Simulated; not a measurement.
# GaP− (doublet): PBE, r2SCAN, PBE0, B3LYP, wB97M-V, HSE06, B2PLYP over vertical spin and charge gaps, aug-cc-pVTZ, part 2 of 3

Gaussian basis; aug-cc-pVTZ, all electrons in the functionals, frozen cores in the correlation of double hybrids and RPA. Earlier steps stand in the parts before.

### 12 PBE0, charge 0, singlet

Input file in.yaml:

```yaml
crystal:
  periodic: [false, false, false]
  atoms:
    - {symbol: P, position_ang: [0.000000, 0.000000, 0.000000]}
    - {symbol: Ga, position_ang: [0.000000, 0.000000, 2.129300]}
basis:
  gaussian: {orbitals: aug-cc-pVTZ}
magnetization: {spin_polarized: true, initial_magnetization: 0}
hamiltonian: {xc: {name: PBE0}}
output: {orbitals: {seedname: orbitals}}
```

Started as:

```console
$ dft run in.yaml --threads 1 --pin off --events-out ev --progress --plain --max-ram 4096MiB --backend cpu
```

The program printed, shortened:

```text
Functional definition: PBE0
  name "PBE0"
  cite "Adamo & Barone, J. Chem. Phys. 110, 6158 (1999) doi:10.1063/1.478522"
  cite "Perdew, Burke & Ernzerhof, Phys. Rev. Lett. 77, 3865 (1996) doi:10.1103/PhysRevLett.77.3865"
  parent pbe
[...]
835 factors; their error is unknown
[...]
mean field -61655.49296143 eV, -2265.7975747383 hartree, gradient 6.5e-6 eV, S^2 1.019620; 13 other end points of the search recorded, 0 dependent functions left out
reference -61655.49299205 eV, -2265.7975758639 hartree; 23, 23 occupied and 86, 86 virtual orbitals, 835 factors
Total energy: -61655.49299205 eV, -2265.7975758639 hartree
```

It took 41 s on 1 thread of AMD EPYC 7R13, shared host; peak memory 0.41 GiB.

From the report: ⟨S²⟩ of the determinant 1.020 (pure singlet: 0.00). The determinant is far from a pure spin state, so its energy mixes those of several spin states (harmless only where they are near-degenerate, as at dissociation).

From charge -1, doublet: +213.2 kJ/mol.

### 13 PBE0, charge 0, triplet

Input file in.yaml:

```yaml
crystal:
  periodic: [false, false, false]
  atoms:
    - {symbol: P, position_ang: [0.000000, 0.000000, 0.000000]}
    - {symbol: Ga, position_ang: [0.000000, 0.000000, 2.129300]}
basis:
  gaussian: {orbitals: aug-cc-pVTZ}
magnetization: {spin_polarized: true, initial_magnetization: 2}
hamiltonian: {xc: {name: PBE0}}
output: {forces: true, orbitals: {seedname: orbitals}}
```

Started as:

```console
$ dft run in.yaml --threads 2 --pin off --events-out ev --progress --plain --max-ram 24576MiB --backend cuda --devices 0, --max-vram 18GiB
```

The program printed, shortened:

```text
Functional definition: PBE0
  name "PBE0"
  cite "Adamo & Barone, J. Chem. Phys. 110, 6158 (1999) doi:10.1063/1.478522"
  cite "Perdew, Burke & Ernzerhof, Phys. Rev. Lett. 77, 3865 (1996) doi:10.1103/PhysRevLett.77.3865"
  parent pbe
[...]
835 factors; their error is unknown
[...]
mean field -61655.64964106 eV, -2265.8033326085 hartree, gradient 2.2e-5 eV, S^2 2.009606; 1 other end points of the search recorded, 0 dependent functions left out
[...]
reference -61655.64967254 eV, -2265.8033337654 hartree; 24, 22 occupied and 85, 87 virtual orbitals, 835 factors
Total energy: -61655.64967254 eV, -2265.8033337654 hartree
Atom 0 at     0.000000     0.000000     0.000000 Å, force    -0.000000     0.000000    -1.425152 eV/Å
Atom 1 at     0.000000     0.000000     2.129300 Å, force    -0.000000     0.000000     1.425152 eV/Å
Dipole moment:     0.000000    -0.000000     0.429066 e Å
```

It took 9 s on 1 × H100 (card shared with other runs) with 2 threads of AMD EPYC 7R13, shared host; peak host memory 0.79 GiB.

From the report: ⟨S²⟩ of the determinant 2.010 (pure triplet: 2.00).

From charge -1, doublet: +198.1 kJ/mol.

### 14 B3LYP, charge -1, doublet

Input file in.yaml:

```yaml
crystal:
  periodic: [false, false, false]
  atoms:
    - {symbol: P, position_ang: [0.000000, 0.000000, 0.000000]}
    - {symbol: Ga, position_ang: [0.000000, 0.000000, 2.129300]}
basis:
  gaussian: {orbitals: aug-cc-pVTZ}
total_charge: -1
magnetization: {spin_polarized: true, initial_magnetization: 1}
hamiltonian: {xc: {name: B3LYP}}
```

Same command.

The program printed, shortened:

```text
Functional definition: B3LYP
  name "B3LYP"
  cite "Stephens, Devlin, Chabalowski & Frisch, J. Phys. Chem. 98, 11623 (1994) doi:10.1021/j100096a001"
  cite "Becke, Phys. Rev. A 38, 3098 (1988) doi:10.1103/PhysRevA.38.3098"
  cite "Lee, Yang & Parr, Phys. Rev. B 37, 785 (1988) doi:10.1103/PhysRevB.37.785"
  cite "Vosko, Wilk & Nusair, Can. J. Phys. 58, 1200 (1980) doi:10.1139/p80-159"
[...]
828 factors; their error is unknown
[...]
mean field -61670.05960724 eV, -2266.3328890982 hartree, gradient 4.2e-6 eV, S^2 0.756132; 6 other end points of the search recorded, 0 dependent functions left out
reference -61670.05978027 eV, -2266.3328954572 hartree; 24, 23 occupied and 85, 86 virtual orbitals, 828 factors
Total energy: -61670.05978027 eV, -2266.3328954572 hartree
```

Run time: 10 s. Hardware: 1 × H100 (card shared with other runs) with 2 threads of AMD EPYC 7R13, shared host; peak host memory 0.79 GiB.

From the report: ⟨S²⟩ of the determinant 0.756 (pure doublet: 0.75).

### 15 B3LYP, charge -1, quartet

Edit in.yaml of step 14 so:

```diff
@@ -8,3 +8,3 @@
 total_charge: -1
-magnetization: {spin_polarized: true, initial_magnetization: 1}
+magnetization: {spin_polarized: true, initial_magnetization: 3}
 hamiltonian: {xc: {name: B3LYP}}
```

Launched as before.

The program printed, shortened:

```text
Functional definition: B3LYP
  name "B3LYP"
  cite "Stephens, Devlin, Chabalowski & Frisch, J. Phys. Chem. 98, 11623 (1994) doi:10.1021/j100096a001"
  cite "Becke, Phys. Rev. A 38, 3098 (1988) doi:10.1103/PhysRevA.38.3098"
  cite "Lee, Yang & Parr, Phys. Rev. B 37, 785 (1988) doi:10.1103/PhysRevB.37.785"
  cite "Vosko, Wilk & Nusair, Can. J. Phys. 58, 1200 (1980) doi:10.1139/p80-159"
[...]
828 factors; their error is unknown
[...]
mean field -61668.05600372 eV, -2266.2592580269 hartree, gradient 2.1e-6 eV, S^2 3.756976; 12 other end points of the search recorded, 0 dependent functions left out
reference -61668.05617530 eV, -2266.2592643326 hartree; 25, 22 occupied and 84, 87 virtual orbitals, 828 factors
Total energy: -61668.05617530 eV, -2266.2592643326 hartree
```

Run time: 13 s. Hardware: 1 × H100 (card shared with other runs) with 2 threads of AMD EPYC 7R13, shared host; peak host memory 0.8 GiB.

From the report: ⟨S²⟩ of the determinant 3.757 (pure quartet: 3.75).

From charge -1, doublet: +193.3 kJ/mol.

### 16 B3LYP, charge 0, singlet

Edit in.yaml of step 15 so:

```diff
@@ -7,4 +7,3 @@
   gaussian: {orbitals: aug-cc-pVTZ}
-total_charge: -1
-magnetization: {spin_polarized: true, initial_magnetization: 3}
+magnetization: {spin_polarized: true, initial_magnetization: 0}
 hamiltonian: {xc: {name: B3LYP}}
```

Started as:

```console
$ dft run in.yaml --threads 1 --pin off --events-out ev --progress --plain --max-ram 4096MiB --backend cpu
```

The program printed, shortened:

```text
Functional definition: B3LYP
  name "B3LYP"
  cite "Stephens, Devlin, Chabalowski & Frisch, J. Phys. Chem. 98, 11623 (1994) doi:10.1021/j100096a001"
  cite "Becke, Phys. Rev. A 38, 3098 (1988) doi:10.1103/PhysRevA.38.3098"
  cite "Lee, Yang & Parr, Phys. Rev. B 37, 785 (1988) doi:10.1103/PhysRevB.37.785"
  cite "Vosko, Wilk & Nusair, Can. J. Phys. 58, 1200 (1980) doi:10.1139/p80-159"
[...]
828 factors; their error is unknown
[...]
mean field -61667.79079573 eV, -2266.2495118131 hartree, gradient 6.2e-6 eV, S^2 1.012966; 15 other end points of the search recorded, 0 dependent functions left out
reference -61667.79099007 eV, -2266.2495189549 hartree; 23, 23 occupied and 86, 86 virtual orbitals, 828 factors
Total energy: -61667.79099007 eV, -2266.2495189549 hartree
```

Wall time 55 s (1 thread of AMD EPYC 7R13, shared host); peak memory 0.38 GiB.

From the report: ⟨S²⟩ of the determinant 1.013 (pure singlet: 0.00). The determinant is far from a pure spin state, so its energy mixes those of several spin states (harmless only where they are near-degenerate, as at dissociation).

From charge -1, doublet: +218.9 kJ/mol.

### 17 B3LYP, charge 0, triplet

Edit in.yaml of step 16 so:

```diff
@@ -7,3 +7,3 @@
   gaussian: {orbitals: aug-cc-pVTZ}
-magnetization: {spin_polarized: true, initial_magnetization: 0}
+magnetization: {spin_polarized: true, initial_magnetization: 2}
 hamiltonian: {xc: {name: B3LYP}}
```

Started as:

```console
$ dft run in.yaml --threads 2 --pin off --events-out ev --progress --plain --max-ram 24576MiB --backend cuda --devices 0, --max-vram 18GiB
```

The program printed, shortened:

```text
Functional definition: B3LYP
  name "B3LYP"
  cite "Stephens, Devlin, Chabalowski & Frisch, J. Phys. Chem. 98, 11623 (1994) doi:10.1021/j100096a001"
  cite "Becke, Phys. Rev. A 38, 3098 (1988) doi:10.1103/PhysRevA.38.3098"
  cite "Lee, Yang & Parr, Phys. Rev. B 37, 785 (1988) doi:10.1103/PhysRevB.37.785"
  cite "Vosko, Wilk & Nusair, Can. J. Phys. 58, 1200 (1980) doi:10.1139/p80-159"
[...]
828 factors; their error is unknown
[...]
mean field -61667.93835625 eV, -2266.2549345623 hartree, gradient 4.3e-6 eV, S^2 2.007097; 6 other end points of the search recorded, 0 dependent functions left out
reference -61667.93855208 eV, -2266.2549417588 hartree; 24, 22 occupied and 85, 87 virtual orbitals, 828 factors
Total energy: -61667.93855208 eV, -2266.2549417588 hartree
```

Wall time 9.5 s (1 × H100 (card shared with other runs) with 2 threads of AMD EPYC 7R13, shared host); peak host memory 0.77 GiB.

From the report: ⟨S²⟩ of the determinant 2.007 (pure triplet: 2.00).

From charge -1, doublet: +204.7 kJ/mol.

### 18 wB97M-V, charge -1, doublet

Input file in.yaml:

```yaml
crystal:
  periodic: [false, false, false]
  atoms:
    - {symbol: P, position_ang: [0.000000, 0.000000, 0.000000]}
    - {symbol: Ga, position_ang: [0.000000, 0.000000, 2.129300]}
basis:
  gaussian: {orbitals: aug-cc-pVTZ}
total_charge: -1
magnetization: {spin_polarized: true, initial_magnetization: 1}
hamiltonian: {xc: {name: wB97M-V}}
output: {orbitals: {seedname: orbitals}}
```

Launched as before.

The program printed, shortened:

```text
Functional definition: wB97M-V
  name "wB97M-V"
  cite "Mardirossian & Head-Gordon, J. Chem. Phys. 144, 214110 (2016) doi:10.1063/1.4952647"
  cite "Becke, J. Chem. Phys. 107, 8554 (1997) doi:10.1063/1.475007"
  cite "Vydrov & Van Voorhis, J. Chem. Phys. 133, 244103 (2010) doi:10.1063/1.3521275"
  # Of w^i u^j: cxij and so on, Table III.
[...]
  gx(w, u) = 1 - cx + cx01*u + cx10*w
[...]
      + integral(e_c_pw_mod_opposite_spin*gos(b97_w_opposite, b97_u_opposite)) + vv10(b, c)
801 factors; their error is unknown
217 factors; integrals over basis functions are off by at most 8.5e-5 eV
[...]
mean field -61664.66188098 eV, -2266.1345263171 hartree, gradient 4.4e-6 eV, S^2 0.759835; 3 other end points of the search recorded, 0 dependent functions left out
reference -61664.66192108 eV, -2266.1345277906 hartree; 24, 23 occupied and 85, 86 virtual orbitals, 801 factors
Total energy: -61664.66192108 eV, -2266.1345277906 hartree
```

It took 13 s on 1 × H100 (card shared with other runs) with 2 threads of AMD EPYC 7R13, shared host; peak host memory 0.88 GiB.

From the report: ⟨S²⟩ of the determinant 0.760 (pure doublet: 0.75).

### 19 wB97M-V, charge -1, quartet

Edit in.yaml of step 18 so:

```diff
@@ -8,4 +8,4 @@
 total_charge: -1
-magnetization: {spin_polarized: true, initial_magnetization: 1}
+magnetization: {spin_polarized: true, initial_magnetization: 3}
 hamiltonian: {xc: {name: wB97M-V}}
-output: {orbitals: {seedname: orbitals}}
+output: {forces: true, orbitals: {seedname: orbitals}}
```

Same command.

The program printed:

```text
Functional definition: wB97M-V
  name "wB97M-V"
  cite "Mardirossian & Head-Gordon, J. Chem. Phys. 144, 214110 (2016) doi:10.1063/1.4952647"
  cite "Becke, J. Chem. Phys. 107, 8554 (1997) doi:10.1063/1.475007"
  cite "Vydrov & Van Voorhis, J. Chem. Phys. 133, 244103 (2010) doi:10.1063/1.3521275"
  # Of w^i u^j: cxij and so on, Table III.
  parameter omega = 0.3/bohr
  parameter cx = 0.15
  parameter cx01 = 1.007
  parameter cx10 = 0.259
  parameter css00 = 0.443
  parameter css04 = -1.437
  parameter css10 = -4.535
  parameter css20 = -3.390
  parameter css43 = 4.278
  parameter cos00 = 1.000
  parameter cos10 = 1.358
  parameter cos20 = 2.924
  parameter cos21 = -8.812
  parameter cos60 = -1.390
  parameter cos61 = 9.142
  parameter b = 6.0
  parameter c = 0.01
  gx(w, u) = 1 - cx + cx01*u + cx10*w
  gss(w, u) = css00 + css04*u^4 + css10*w + css20*w^2 + css43*w^4*u^3
  gos(w, u) = cos00 + cos10*w + (cos20 + cos21*u)*w^2 + (cos60 + cos61*u)*w^6
  exchange = spin_sum(e_x_unif_sr(omega)*gx(b97_w, b97_u_x)) + cx*exact_x_sr(omega) + exact_x_lr(omega)
  correlation = spin_sum(e_c_pw_mod_same_spin*gss(b97_w, b97_u_same))
      + integral(e_c_pw_mod_opposite_spin*gos(b97_w_opposite, b97_u_opposite)) + vv10(b, c)
801 factors; their error is unknown
217 factors; integrals over basis functions are off by at most 8.5e-5 eV
mean field evaluation 1: about -61659.8805 eV, gradient 1.6e1 eV
mean field evaluation 2: about -61660.4830 eV, gradient 1.3e1 eV
mean field evaluation 4: about -61661.8318 eV, gradient 1.2e0 eV
mean field evaluation 8: about -61661.8642 eV, gradient 1.2e-1 eV
mean field evaluation 16: about -61662.0202 eV, gradient 1.9e-3 eV
mean field evaluation 32: about -61662.6542 eV, gradient 3.4e-5 eV
mean field evaluation 64: about -61662.4926 eV, gradient 2.9e0 eV
mean field -61662.65419047 eV, -2266.0607450517 hartree, gradient 8.8e-6 eV, S^2 3.758841; 7 other end points of the search recorded, 0 dependent functions left out
the calculation of the forces begins
reference -61662.65422123 eV, -2266.0607461820 hartree; 25, 22 occupied and 84, 87 virtual orbitals, 801 factors
Total energy: -61662.65422123 eV, -2266.0607461820 hartree
Atom 0 at     0.000000     0.000000     0.000000 Å, force     0.000000    -0.000000    -2.593102 eV/Å
Atom 1 at     0.000000     0.000000     2.129300 Å, force    -0.000000     0.000000     2.593102 eV/Å
Dipole moment:     0.000000    -0.000000     0.012351 e Å
```

Run time: 17 s. Hardware: 1 × H100 (card shared with other runs) with 2 threads of AMD EPYC 7R13, shared host; peak host memory 0.87 GiB.

From the report: ⟨S²⟩ of the determinant 3.759 (pure quartet: 3.75).

From charge -1, doublet: +193.7 kJ/mol.

### 20 wB97M-V, charge 0, singlet

Input file in.yaml:

```yaml
crystal:
  periodic: [false, false, false]
  atoms:
    - {symbol: P, position_ang: [0.000000, 0.000000, 0.000000]}
    - {symbol: Ga, position_ang: [0.000000, 0.000000, 2.129300]}
basis:
  gaussian: {orbitals: aug-cc-pVTZ}
magnetization: {spin_polarized: true, initial_magnetization: 0}
hamiltonian: {xc: {name: wB97M-V}}
output: {orbitals: {seedname: orbitals}}
```

Started as:

```console
$ dft run in.yaml --threads 1 --pin off --events-out ev --progress --plain --max-ram 4096MiB --backend cpu
```

The program printed, shortened:

```text
Functional definition: wB97M-V
  name "wB97M-V"
  cite "Mardirossian & Head-Gordon, J. Chem. Phys. 144, 214110 (2016) doi:10.1063/1.4952647"
  cite "Becke, J. Chem. Phys. 107, 8554 (1997) doi:10.1063/1.475007"
  cite "Vydrov & Van Voorhis, J. Chem. Phys. 133, 244103 (2010) doi:10.1063/1.3521275"
  # Of w^i u^j: cxij and so on, Table III.
[...]
  gx(w, u) = 1 - cx + cx01*u + cx10*w
[...]
      + integral(e_c_pw_mod_opposite_spin*gos(b97_w_opposite, b97_u_opposite)) + vv10(b, c)
801 factors; their error is unknown
217 factors; integrals over basis functions are off by at most 8.5e-5 eV
[...]
mean field -61662.46552442 eV, -2266.0538117021 hartree, gradient 1.0e-5 eV, S^2 1.011614; 8 other end points of the search recorded, 0 dependent functions left out
reference -61662.46557154 eV, -2266.0538134336 hartree; 23, 23 occupied and 86, 86 virtual orbitals, 801 factors
Total energy: -61662.46557154 eV, -2266.0538134336 hartree
```

Wall time 76 s (1 thread of AMD EPYC 7R13, shared host); peak memory 0.51 GiB.

From the report: ⟨S²⟩ of the determinant 1.012 (pure singlet: 0.00). The determinant is far from a pure spin state, so its energy mixes those of several spin states (harmless only where they are near-degenerate, as at dissociation).

From charge -1, doublet: +211.9 kJ/mol.

[end of part 2 of 3]
